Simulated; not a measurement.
# NaCl: a point defect seen from the nuclei (F on a Cl site), part 4 of 4

Aim: the field gradients at and around a point defect: F on a Cl site in NaCl, cell charge 0. The cell is a supercell built from a structure deposited in the COD. Planned: a single point, then a relaxation, then r2SCAN, then a check of preconditioner with xc_grid with lower_state_search.

DFT, PBE, plane-wave PAW, default files, scalar-relativistic, as far as a step names no other.

## Step 5: A check on settings: scf.mixing.preconditioner = none, basis.xc_grid = 2, scf.lower_state_search = standard

Contents of input.yaml:

```yaml
crystal:
  lattice:
    - [8.58, 0.0, 0.0]
    - [0.0, 8.58, 0.0]
    - [0.0, 0.0, 8.58]
  atoms:
    - { symbol: Na, position: [0.0, 0.0, 0.0] }
    - { symbol: Na, position: [0.0, 0.0, 0.3333333333] }
    - { symbol: Na, position: [0.0, 0.0, 0.6666666667] }
    - { symbol: Na, position: [0.0, 0.3333333333, 0.0] }
    - { symbol: Na, position: [0.0, 0.3333333333, 0.3333333333] }
    - { symbol: Na, position: [0.0, 0.3333333333, 0.6666666667] }
    - { symbol: Na, position: [0.0, 0.6666666667, 0.0] }
    - { symbol: Na, position: [0.0, 0.6666666667, 0.3333333333] }
    - { symbol: Na, position: [0.0, 0.6666666667, 0.6666666667] }
    - { symbol: Na, position: [0.3333333333, 0.0, 0.0] }
    - { symbol: Na, position: [0.3333333333, 0.0, 0.3333333333] }
    - { symbol: Na, position: [0.3333333333, 0.0, 0.6666666667] }
    - { symbol: Na, position: [0.3333333333, 0.3333333333, 0.0] }
    - { symbol: Na, position: [0.3333333333, 0.3333333333, 0.3333333333] }
    - { symbol: Na, position: [0.3333333333, 0.3333333333, 0.6666666667] }
    - { symbol: Na, position: [0.3333333333, 0.6666666667, 0.0] }
    - { symbol: Na, position: [0.3333333333, 0.6666666667, 0.3333333333] }
    - { symbol: Na, position: [0.3333333333, 0.6666666667, 0.6666666667] }
    - { symbol: Na, position: [0.6666666667, 0.0, 0.0] }
    - { symbol: Na, position: [0.6666666667, 0.0, 0.3333333333] }
    - { symbol: Na, position: [0.6666666667, 0.0, 0.6666666667] }
    - { symbol: Na, position: [0.6666666667, 0.3333333333, 0.0] }
    - { symbol: Na, position: [0.6666666667, 0.3333333333, 0.3333333333] }
    - { symbol: Na, position: [0.6666666667, 0.3333333333, 0.6666666667] }
    - { symbol: Na, position: [0.6666666667, 0.6666666667, 0.0] }
    - { symbol: Na, position: [0.6666666667, 0.6666666667, 0.3333333333] }
    - { symbol: Na, position: [0.6666666667, 0.6666666667, 0.6666666667] }
    - { symbol: F, position: [0.1666666667, 0.1666666667, 0.1666666667] }
    - { symbol: Cl, position: [0.1666666667, 0.1666666667, 0.5] }
    - { symbol: Cl, position: [0.1666666667, 0.1666666667, 0.8333333333] }
    - { symbol: Cl, position: [0.1666666667, 0.5, 0.1666666667] }
    - { symbol: Cl, position: [0.1666666667, 0.5, 0.5] }
    - { symbol: Cl, position: [0.1666666667, 0.5, 0.8333333333] }
    - { symbol: Cl, position: [0.1666666667, 0.8333333333, 0.1666666667] }
    - { symbol: Cl, position: [0.1666666667, 0.8333333333, 0.5] }
    - { symbol: Cl, position: [0.1666666667, 0.8333333333, 0.8333333333] }
    - { symbol: Cl, position: [0.5, 0.1666666667, 0.1666666667] }
    - { symbol: Cl, position: [0.5, 0.1666666667, 0.5] }
    - { symbol: Cl, position: [0.5, 0.1666666667, 0.8333333333] }
    - { symbol: Cl, position: [0.5, 0.5, 0.1666666667] }
    - { symbol: Cl, position: [0.5, 0.5, 0.5] }
    - { symbol: Cl, position: [0.5, 0.5, 0.8333333333] }
    - { symbol: Cl, position: [0.5, 0.8333333333, 0.1666666667] }
    - { symbol: Cl, position: [0.5, 0.8333333333, 0.5] }
    - { symbol: Cl, position: [0.5, 0.8333333333, 0.8333333333] }
    - { symbol: Cl, position: [0.8333333333, 0.1666666667, 0.1666666667] }
    - { symbol: Cl, position: [0.8333333333, 0.1666666667, 0.5] }
    - { symbol: Cl, position: [0.8333333333, 0.1666666667, 0.8333333333] }
    - { symbol: Cl, position: [0.8333333333, 0.5, 0.1666666667] }
    - { symbol: Cl, position: [0.8333333333, 0.5, 0.5] }
    - { symbol: Cl, position: [0.8333333333, 0.5, 0.8333333333] }
    - { symbol: Cl, position: [0.8333333333, 0.8333333333, 0.1666666667] }
    - { symbol: Cl, position: [0.8333333333, 0.8333333333, 0.5] }
    - { symbol: Cl, position: [0.8333333333, 0.8333333333, 0.8333333333] }
kpoints:
  mp_grid: { grid: [2, 2, 2] }
scf:
  occupations: { method: fermi_dirac, width: 0.01 }
  mixing: { preconditioner: none }
  lower_state_search: standard
hamiltonian:
  xc: pbe
  pseudopotentials: { kind: paw }
output:
  forces: true
  stress: true
  populations: true
  efg:
    quadrupole_moments_barn: { Na: 0.104, Cl: -0.08112 }
    contact_densities: true
basis:
  xc_grid: 2
```

The run is started by

```
> dft run input.yaml --threads 1 --pin off --max-ram 3072MiB --backend cpu --events-out ev --progress --plain --runs-dir out
```

What it wrote:

```text
Warning: RAYON_NUM_THREADS=1 ignored (pool sized by the plan → 1); use --threads N
Engine: dft, aarch64-unknown-linux-gnu
Pseudopotentials: kind: paw
Pseudopotential: Na, paw, valence charge 9, recommended cutoff 420 eV (normal), Na.paw
Pseudopotential: F, paw, valence charge 7, recommended cutoff 420 eV (normal), F.paw
Pseudopotential: Cl, paw, valence charge 7, recommended cutoff 420 eV (normal), Cl.paw
Functional definition: PBE
  parameter kappa = 0.804
  parameter beta = 0.06672455060314922
  exchange = pbe_x(kappa = kappa, mu = beta*pi^2/3)
  correlation = pbe_c(beta = beta)
Crystal: 54 atoms, lattice volume = 631.629 Å³
Basis set: ecut = 420 eV, 12293 PW (Γ), exchange–correlation on 120×120×120 points (8 copies of the dense FFT grid, shifted against one another)
Bands: 270, of which v1, the nominal top of the filled ones, is band 216 counted from 1 (215 counted from 0)
Symmetry: 48 space group operations
Space group: Pm-3m (ITA 221), of the structure as read, at distance tolerance 8.6e-5 Å
k-points: 4 of 8
Non-local potential: Na, projectors of the file, l = 0: 3, l = 1: 2, l = 2: 1
Non-local potential: F, projectors of the file, l = 0: 2, l = 1: 2, l = 2: 1
Non-local potential: Cl, projectors of the file, l = 0: 2, l = 1: 2, l = 2: 2
PAW form: soft (Blöchl's): semilocal exchange-correlation on the pseudo side does not see the compensation charge
PAW one-centre angular grid: Na, 110 points (default); XC on 64 Gauss nodes
PAW one-centre angular grid: F, 110 points (default); XC on 64 Gauss nodes
PAW one-centre angular grid: Cl, 110 points (default); XC on 64 Gauss nodes
Initial density: superposition of atomic densities (neutral atoms: chi_scale 0, normalization atom), corrected by the library's trained network
Initial wavefunctions: pseudopotential atomic-orbital guess
Functional: x = pbe(κ = 0.804, μ = 0.2195149727645171), c = pbe(β = 0.06672455060314922)
SCF iter   1: F=—  HF=-69039.313432 eV  |F-HF|=—  |Δ(HF+E_count)|=         —  Δρ=1.46e-3  dr2=4.16e-2  ethr=1.77e-3  ⟨swp⟩=7.2  Hψ=4538  notcnv=0  defer=55
SCF iter   2: F=—  HF=-69039.265909 eV  |F-HF|=—  |Δ(HF+E_count)|=   4.75e-2  Δρ=1.02e-3  dr2=1.43e-2  ethr=9.62e-6  ⟨swp⟩=3.2  Hψ=1987  notcnv=0  defer=179
SCF iter   3: F=—  HF=-69039.260922 eV  |F-HF|=—  |Δ(HF+E_count)|=   4.99e-3  Δρ=4.06e-4  dr2=9.43e-4  ethr=3.30e-6  ⟨swp⟩=2.5  Hψ=1273  notcnv=0  defer=179
SCF iter   4: F=—  HF=-69039.260208 eV  |F-HF|=—  |Δ(HF+E_count)|=   7.14e-4  Δρ=1.26e-4  dr2=8.74e-5  ethr=2.18e-7  ⟨swp⟩=3.0  Hψ=1765  notcnv=0  defer=179
SCF iter   5: F=—  HF=-69039.257658 eV  |F-HF|=—  |Δ(HF+E_count)|=   2.55e-3  Δρ=4.76e-5  dr2=7.68e-6  ethr=2.02e-8  ⟨swp⟩=2.0  Hψ=1372  notcnv=0  defer=179
SCF iter   6: F=—  HF=-69039.257668 eV  |F-HF|=—  |Δ(HF+E_count)|=   9.53e-6  Δρ=2.30e-5  dr2=2.21e-6  ethr=1.78e-9  ⟨swp⟩=2.5  Hψ=1661  notcnv=0  defer=179
SCF iter   7: F=—  HF=-69039.257668 eV  |F-HF|=—  |Δ(HF+E_count)|=   1.01e-7  Δρ=5.48e-6  dr2=1.00e-7  ethr=2.31e-11  ⟨swp⟩=11.5  Hψ=6148  notcnv=0
SCF iter   8: F=-69039.257668 eV  HF=-69039.257668 eV  |F-HF|=3.93e-9  |Δ(HF+E_count)|=   5.15e-8  Δρ=2.32e-6  dr2=1.91e-8  ethr=2.31e-11  ⟨swp⟩=4.0  Hψ=2921  notcnv=0
SCF 1 converged in 8 iterations: F = -69039.257668 eV  dr2 = 1.91e-8
SCF converged after 8 iterations
Free energy (F): -69039.257668 eV
Harris-Foulkes:  -69039.257668 eV  (|F-HF|=3.93e-9)
Internal energy: -69039.257668 eV  (E = F + TS)
E sigma→0 (E₀):  -69039.257668 eV
Fermi energy:    12.311562 eV
--- Per-component energies (eV) ---
[... 14 lines left out ...]
--- Forces (eV/Å), atoms counted from 1 ---
  atom   1  Na     0.49696324     0.49696324     0.49696324
  atom   2  Na     0.49696324     0.49696324    -0.49696324
  atom   3  Na    -0.01320993    -0.01320993    -0.00000000
  atom   4  Na     0.49696324    -0.49696324     0.49696324
  atom   5  Na     0.49696324    -0.49696324    -0.49696324
  atom   6  Na    -0.01320993     0.01320993     0.00000000
[... 48 lines left out ...]
  max |Σ_I F_I| component: 3.13e-16 eV/Å
--- Stress (GPa, compression-positive) ---
       62.275922      -0.000000       0.000000
       -0.000000      62.275922       0.000000
        0.000000       0.000000      62.275922
  P = ⅓ Tr σ = 62.2759 GPa (622.759 kbar)
--- PAW observables at the nuclei: V_zz in 10²¹ V/m², potentials from the cell's mean, atoms counted from 1 ---
  atom   1  Na V_zz =    +0.310491   η = 0.0000   by run symmetry: allowed   C_q = +0.7808 MHz
            electrostatic potential = -982.962541 V   contact ρ = 5905.528412 e/Å³
  atom   2  Na V_zz =    +0.310491   η = 0.0000   by run symmetry: allowed   C_q = +0.7808 MHz
            electrostatic potential = -982.962541 V   contact ρ = 5905.528412 e/Å³
  atom   3  Na V_zz =    +0.025894   η = 0.1016   by run symmetry: allowed   C_q = +0.0651 MHz
            electrostatic potential = -982.941381 V   contact ρ = 5905.649082 e/Å³
  atom   4  Na V_zz =    +0.310491   η = 0.0000   by run symmetry: allowed   C_q = +0.7808 MHz
            electrostatic potential = -982.962541 V   contact ρ = 5905.528412 e/Å³
  atom   5  Na V_zz =    +0.310491   η = 0.0000   by run symmetry: allowed   C_q = +0.7808 MHz
            electrostatic potential = -982.962541 V   contact ρ = 5905.528412 e/Å³
  atom   6  Na V_zz =    +0.025894   η = 0.1016   by run symmetry: allowed   C_q = +0.0651 MHz
            electrostatic potential = -982.941381 V   contact ρ = 5905.649082 e/Å³
  atom   7  Na V_zz =    +0.025894   η = 0.1016   by run symmetry: allowed   C_q = +0.0651 MHz
            electrostatic potential = -982.941381 V   contact ρ = 5905.649082 e/Å³
  atom   8  Na V_zz =    +0.025894   η = 0.1016   by run symmetry: allowed   C_q = +0.0651 MHz
            electrostatic potential = -982.941381 V   contact ρ = 5905.649082 e/Å³
  atom   9  Na V_zz =    -0.000381   η = 0.0000   by run symmetry: allowed   C_q = -0.0010 MHz
            electrostatic potential = -982.954295 V   contact ρ = 5905.647787 e/Å³
  atom  10  Na V_zz =    +0.310491   η = 0.0000   by run symmetry: allowed   C_q = +0.7808 MHz
            electrostatic potential = -982.962541 V   contact ρ = 5905.528412 e/Å³
  atom  11  Na V_zz =    +0.310491   η = 0.0000   by run symmetry: allowed   C_q = +0.7808 MHz
            electrostatic potential = -982.962541 V   contact ρ = 5905.528412 e/Å³
  atom  12  Na V_zz =    +0.025894   η = 0.1016   by run symmetry: allowed   C_q = +0.0651 MHz
            electrostatic potential = -982.941381 V   contact ρ = 5905.649082 e/Å³
  atom  13  Na V_zz =    +0.310491   η = 0.0000   by run symmetry: allowed   C_q = +0.7808 MHz
            electrostatic potential = -982.962541 V   contact ρ = 5905.528412 e/Å³
  atom  14  Na V_zz =    +0.310491   η = 0.0000   by run symmetry: allowed   C_q = +0.7808 MHz
            electrostatic potential = -982.962541 V   contact ρ = 5905.528412 e/Å³
  atom  15  Na V_zz =    +0.025894   η = 0.1016   by run symmetry: allowed   C_q = +0.0651 MHz
            electrostatic potential = -982.941381 V   contact ρ = 5905.649082 e/Å³
  atom  16  Na V_zz =    +0.025894   η = 0.1016   by run symmetry: allowed   C_q = +0.0651 MHz
            electrostatic potential = -982.941381 V   contact ρ = 5905.649082 e/Å³
  atom  17  Na V_zz =    +0.025894   η = 0.1016   by run symmetry: allowed   C_q = +0.0651 MHz
            electrostatic potential = -982.941381 V   contact ρ = 5905.649082 e/Å³
  atom  18  Na V_zz =    -0.000381   η = 0.0000   by run symmetry: allowed   C_q = -0.0010 MHz
            electrostatic potential = -982.954295 V   contact ρ = 5905.647787 e/Å³
  atom  19  Na V_zz =    +0.025894   η = 0.1016   by run symmetry: allowed   C_q = +0.0651 MHz
            electrostatic potential = -982.941381 V   contact ρ = 5905.649082 e/Å³
  atom  20  Na V_zz =    +0.025894   η = 0.1016   by run symmetry: allowed   C_q = +0.0651 MHz
            electrostatic potential = -982.941381 V   contact ρ = 5905.649082 e/Å³
  atom  21  Na V_zz =    -0.000381   η = 0.0000   by run symmetry: allowed   C_q = -0.0010 MHz
            electrostatic potential = -982.954295 V   contact ρ = 5905.647787 e/Å³
  atom  22  Na V_zz =    +0.025894   η = 0.1016   by run symmetry: allowed   C_q = +0.0651 MHz
            electrostatic potential = -982.941381 V   contact ρ = 5905.649082 e/Å³
  atom  23  Na V_zz =    +0.025894   η = 0.1016   by run symmetry: allowed   C_q = +0.0651 MHz
            electrostatic potential = -982.941381 V   contact ρ = 5905.649082 e/Å³
  atom  24  Na V_zz =    -0.000381   η = 0.0000   by run symmetry: allowed   C_q = -0.0010 MHz
            electrostatic potential = -982.954295 V   contact ρ = 5905.647787 e/Å³
  atom  25  Na V_zz =    -0.000381   η = 0.0000   by run symmetry: allowed   C_q = -0.0010 MHz
            electrostatic potential = -982.954295 V   contact ρ = 5905.647787 e/Å³
  atom  26  Na V_zz =    -0.000381   η = 0.0000   by run symmetry: allowed   C_q = -0.0010 MHz
            electrostatic potential = -982.954295 V   contact ρ = 5905.647787 e/Å³
  atom  27  Na V_zz =    +0.000000   η = 0.0000   by run symmetry: forbidden   C_q = +0.0000 MHz
            electrostatic potential = -982.954288 V   contact ρ = 5905.647666 e/Å³
  atom  28  F  V_zz =    -0.000000   η = 0.0000   by run symmetry: forbidden
            electrostatic potential = -742.707837 V   contact ρ = 3126.986012 e/Å³
  atom  29  Cl V_zz =    +1.667742   η = 0.0000   by run symmetry: allowed   C_q = -3.2712 MHz
            electrostatic potential = -1780.609468 V   contact ρ = 24092.290294 e/Å³
  atom  30  Cl V_zz =    +1.667742   η = 0.0000   by run symmetry: allowed   C_q = -3.2712 MHz
            electrostatic potential = -1780.609468 V   contact ρ = 24092.290294 e/Å³
  atom  31  Cl V_zz =    +1.667742   η = 0.0000   by run symmetry: allowed   C_q = -3.2712 MHz
            electrostatic potential = -1780.609468 V   contact ρ = 24092.290294 e/Å³
  atom  32  Cl V_zz =    -0.051339   η = 0.9488   by run symmetry: allowed   C_q = +0.1007 MHz
            electrostatic potential = -1780.726617 V   contact ρ = 24092.492007 e/Å³
  atom  33  Cl V_zz =    -0.051339   η = 0.9488   by run symmetry: allowed   C_q = +0.1007 MHz
            electrostatic potential = -1780.726617 V   contact ρ = 24092.492007 e/Å³
  atom  34  Cl V_zz =    +1.667742   η = 0.0000   by run symmetry: allowed   C_q = -3.2712 MHz
            electrostatic potential = -1780.609468 V   contact ρ = 24092.290294 e/Å³
  atom  35  Cl V_zz =    -0.051339   η = 0.9488   by run symmetry: allowed   C_q = +0.1007 MHz
            electrostatic potential = -1780.726617 V   contact ρ = 24092.492007 e/Å³
  atom  36  Cl V_zz =    -0.051339   η = 0.9488   by run symmetry: allowed   C_q = +0.1007 MHz
            electrostatic potential = -1780.726617 V   contact ρ = 24092.492007 e/Å³
  atom  37  Cl V_zz =    +1.667742   η = 0.0000   by run symmetry: allowed   C_q = -3.2712 MHz
            electrostatic potential = -1780.609468 V   contact ρ = 24092.290294 e/Å³
  atom  38  Cl V_zz =    -0.051339   η = 0.9488   by run symmetry: allowed   C_q = +0.1007 MHz
            electrostatic potential = -1780.726617 V   contact ρ = 24092.492007 e/Å³
  atom  39  Cl V_zz =    -0.051339   η = 0.9488   by run symmetry: allowed   C_q = +0.1007 MHz
            electrostatic potential = -1780.726617 V   contact ρ = 24092.492007 e/Å³
  atom  40  Cl V_zz =    -0.051339   η = 0.9488   by run symmetry: allowed   C_q = +0.1007 MHz
            electrostatic potential = -1780.726617 V   contact ρ = 24092.492007 e/Å³
  atom  41  Cl V_zz =    -0.009727   η = 0.0000   by run symmetry: allowed   C_q = +0.0191 MHz
            electrostatic potential = -1780.726670 V   contact ρ = 24092.495543 e/Å³
  atom  42  Cl V_zz =    -0.009727   η = 0.0000   by run symmetry: allowed   C_q = +0.0191 MHz
            electrostatic potential = -1780.726670 V   contact ρ = 24092.495543 e/Å³
  atom  43  Cl V_zz =    -0.051339   η = 0.9488   by run symmetry: allowed   C_q = +0.1007 MHz
            electrostatic potential = -1780.726617 V   contact ρ = 24092.492007 e/Å³
  atom  44  Cl V_zz =    -0.009727   η = 0.0000   by run symmetry: allowed   C_q = +0.0191 MHz
            electrostatic potential = -1780.726670 V   contact ρ = 24092.495543 e/Å³
  atom  45  Cl V_zz =    -0.009727   η = 0.0000   by run symmetry: allowed   C_q = +0.0191 MHz
            electrostatic potential = -1780.726670 V   contact ρ = 24092.495543 e/Å³
  atom  46  Cl V_zz =    +1.667742   η = 0.0000   by run symmetry: allowed   C_q = -3.2712 MHz
            electrostatic potential = -1780.609468 V   contact ρ = 24092.290294 e/Å³
  atom  47  Cl V_zz =    -0.051339   η = 0.9488   by run symmetry: allowed   C_q = +0.1007 MHz
            electrostatic potential = -1780.726617 V   contact ρ = 24092.492007 e/Å³
  atom  48  Cl V_zz =    -0.051339   η = 0.9488   by run symmetry: allowed   C_q = +0.1007 MHz
            electrostatic potential = -1780.726617 V   contact ρ = 24092.492007 e/Å³
  atom  49  Cl V_zz =    -0.051339   η = 0.9488   by run symmetry: allowed   C_q = +0.1007 MHz
            electrostatic potential = -1780.726617 V   contact ρ = 24092.492007 e/Å³
  atom  50  Cl V_zz =    -0.009727   η = 0.0000   by run symmetry: allowed   C_q = +0.0191 MHz
            electrostatic potential = -1780.726670 V   contact ρ = 24092.495543 e/Å³
  atom  51  Cl V_zz =    -0.009727   η = 0.0000   by run symmetry: allowed   C_q = +0.0191 MHz
            electrostatic potential = -1780.726670 V   contact ρ = 24092.495543 e/Å³
  atom  52  Cl V_zz =    -0.051339   η = 0.9488   by run symmetry: allowed   C_q = +0.1007 MHz
            electrostatic potential = -1780.726617 V   contact ρ = 24092.492007 e/Å³
  atom  53  Cl V_zz =    -0.009727   η = 0.0000   by run symmetry: allowed   C_q = +0.0191 MHz
            electrostatic potential = -1780.726670 V   contact ρ = 24092.495543 e/Å³
  atom  54  Cl V_zz =    -0.009727   η = 0.0000   by run symmetry: allowed   C_q = +0.0191 MHz
            electrostatic potential = -1780.726670 V   contact ρ = 24092.495543 e/Å³
--- Band table (eV) ---
[... 4 lines left out ...]
--- Löwdin populations: 54 sites ---
  site symbol       q [e]
[... 54 lines left out ...]
  spilling = 0.004061 (of n_electrons = 432.000000)
```

Wall time 67 s (1 thread of Arm Neoverse V2, shared host); peak memory 1.2 GiB.

The run ends with gap on the mesh 4.52 eV, largest force 0.861 eV/Å, pressure 62.3 GPa.

Beside the values of step 2 (V_zz in 10²¹ V/m²):

| site | atoms | V_zz, PBE | V_zz, new settings | η, PBE | η, new settings |
| --- | --- | --- | --- | --- | --- |
| F | 28 | 0.00 | 0.00 | – | – |
| Na1 | 1, 2, 4, … | 0.31 | 0.31 | 0.00 | 0.00 |
| Cl29 | 29, 30, 31, … | 1.67 | 1.67 | 0.00 | 0.00 |
| Cl32 | 32, 33, 35, … | -0.051 | -0.051 | 0.95 | 0.95 |
| Na3 | 3, 6, 7, … | 0.026 | 0.026 | 0.10 | 0.10 |
| Cl41 | 41, 42, 44, … | -0.010 | -0.010 | 0.00 | 0.00 |
| Na9 | 9, 18, 21, … | <0.01 | <0.01 | – | – |
| Na27 | 27 | 0.00 | 0.00 | – | – |

The sizes of the gradients above 0.15 moved by less than 0.1 % at any site. The free energy stayed within 0.1 meV/atom.

## Step 6: Spectra that follow from step 3

²³Na (I = 3/2, Q = 104.0 mb) at 7.05 T, Larmor frequency 79.4 MHz. Second-order quadrupolar shifts of the central transition; chemical shifts are not computed, so all sites share one zero.

```csv
site,count,C_Q (MHz),η,ν_Q (MHz),δ_QIS (ppm)
Na1,8,1.34,0.00,0.670,-7.1
Na3,12,0.377,0.27,0.188,-0.6
Na9,6,0.061,0.00,0.030,0.0
Na27,1,0,–,0,0.0
```

²³Na central transition, static powder:

kHz, intensity and a bar:
```
     -2.0          0 
     -1.9          7 ##
     -1.8          8 ##
     -1.6          5 ##
     -1.5          4 #
     -1.3          4 #
     -1.2          3 #
     -1.1          3 #
     -0.9          3 #
     -0.8          3 #
     -0.6          3 #
     -0.5          3 #
     -0.3          3 #
     -0.2         28 #########
     -0.1        100 ##############################
      0.1         58 #################
      0.2          3 #
      0.4          2 #
      0.5          3 #
      0.7          3 #
      0.8          4 #
      0.9          6 ##
      1.1          5 #
      1.2          0
```

## Step 7: Outcome

This closing draws on all 4 parts.

| quantity | value |
| --- | --- |
| state (step 3) | gap on the mesh 4.48 eV, largest force 0.024 eV/Å, pressure 62.0 GPa |
| V_zz by site, step 3 (10²¹ V/m²) | F 0.00, Na1 0.53, Cl29 2.57, Cl32 -0.48, Na3 0.15, Cl41 0.32, Na9 0.024, Na27 0.00 |
| largest C_Q in size, step 3 | 5.04 MHz, ³⁵Cl at Cl29 |
| step 3 (ions relaxed) against step 2 | over a factor of two in the median, over a factor of two at the site that moves most (small gradients counted from 0.15; Cl32, -0.051 to -0.48) |
| step 4 (r2SCAN) against step 3 | 4 % in the median, 10 % at the site that moves most (small gradients counted from 0.15; Cl41, 0.32 to 0.36) |
| step 5 (scf.mixing.preconditioner = none, basis.xc_grid = 2, scf.lower_state_search = standard) against step 2, before relaxation | less than 0.1 % at any site |

**Reading.** Site Cl29 (8 Na at 2.43–2.49 Å) carries the largest gradient. The runs allow no spin. A pressure this high points to a host entry that was measured under pressure or has misplaced atoms, so the cell need not be the everyday compound of that formula. The relaxation kept the symmetry Pm-3m, so a distorted place of lower energy may have been missed. The cell stands at 62 GPa, so host cell and defect together are far from ambient conditions, and the values don't describe a crystal at zero pressure. Relaxing moved atoms by up to 0.10 Å and single gradients by over a factor of two (gradients over 0.15 counted), so small moves matter. Between PBE relaxed and r2SCAN the gradients differ by up to 10 % at the worst site (4 % in the median). At 7.05 T the ²³Na line of the largest coupling listed spans about 1.2 kHz under magic-angle spinning and 2.9 kHz static, from the quadrupolar part alone (no shift anisotropy). The defect repeats with the cell of 54 atoms, so it feels its images: sites between two images don't show the values beside a lone defect, and zeros or small values of η there can come from the images' arrangement. The relaxation keeps the site symmetry m-3m of the start, so the impurity can't leave its site; a start off the site could end lower. The cell keeps the host's lattice, where the PBE pressure is 62 GPa.

These are semilocal Kohn-Sham gaps, which aren't the measured quantity. Such gaps usually fall short of the measured ones.
